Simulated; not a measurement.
A trace of molecular dynamics of a periodic cell of 15 atoms, Li₄Mn₂CoO₈ (host Li5Mn2CoO8, host structure P1, one Li atom removed).

Theory: DFT PBE, scalar-relativistic, plane waves, PAW. Settings: accuracy low, cutoff 420 eV, k mesh 2x2x2, fermi-dirac smearing 0.05 eV, spin collinear.

```yaml
ensemble: NPT, Langevin
set_temperature: 1200 K
friction: 0.05 /fs
pressure: 20 GPa
seed: 734352
```

| time (fs) | T (K) | potential energy less start (eV) | conserved less start (meV/atom) | P (GPa) | volume (Å³) |
| --- | --- | --- | --- | --- | --- |
| 0.0 | 1120 | 0.000 | 0.00 | -7.2 | 140.0 |
| 3.0 | 1127 | 0.055 | 0.04 | -6.3 | 139.9 |
| 6.0 | 960 | 0.123 | 0.10 | -5.3 | 139.8 |
| 9.0 | 740 | 0.222 | 0.12 | -4.4 | 139.8 |
| 12.0 | 956 | 0.320 | -0.09 | -2.2 | 139.7 |
| 15.0 | 773 | 0.503 | 0.02 | 0.2 | 139.3 |
| 18.0 | 744 | 0.703 | 0.09 | 2.8 | 138.7 |
| 21.0 | 760 | 0.882 | 0.15 | 5.0 | 138.4 |
| 24.0 | 881 | 0.882 | 0.05 | 6.1 | 138.1 |
| 27.0 | 904 | 0.845 | 0.03 | 7.1 | 137.6 |
| 30.0 | 689 | 0.896 | 0.13 | 7.8 | 137.0 |
| 33.0 | 820 | 1.028 | 0.04 | 9.5 | 136.2 |
| 36.0 | 747 | 1.062 | 0.15 | 9.4 | 135.9 |
| 39.0 | 770 | 0.999 | 0.13 | 8.2 | 135.4 |
| 42.0 | 918 | 0.987 | 0.07 | 7.4 | 134.8 |
| 45.0 | 900 | 0.930 | 0.10 | 6.6 | 134.1 |

Task: Can this run be trusted? Judge the integration.

Result: The conserved energy stayed within 0.2 meV per atom of its start (net change 0.098 meV per atom), so the integration is sound. The mean temperature of the second half is 33 % below the set value. A run of 0.045 ps of so small a system gives no equilibrium averages. No Hubbard correction was used and the magnetic state wasn't searched. Limits of this set-up: coarse k mesh, low accuracy level. The cell's volume went from 140 to 134 Å³. The time step was 1.5 fs.

Run time: 7.6 min on 1 thread of Arm Neoverse V1 (shared host), peak memory 0.53 GiB.
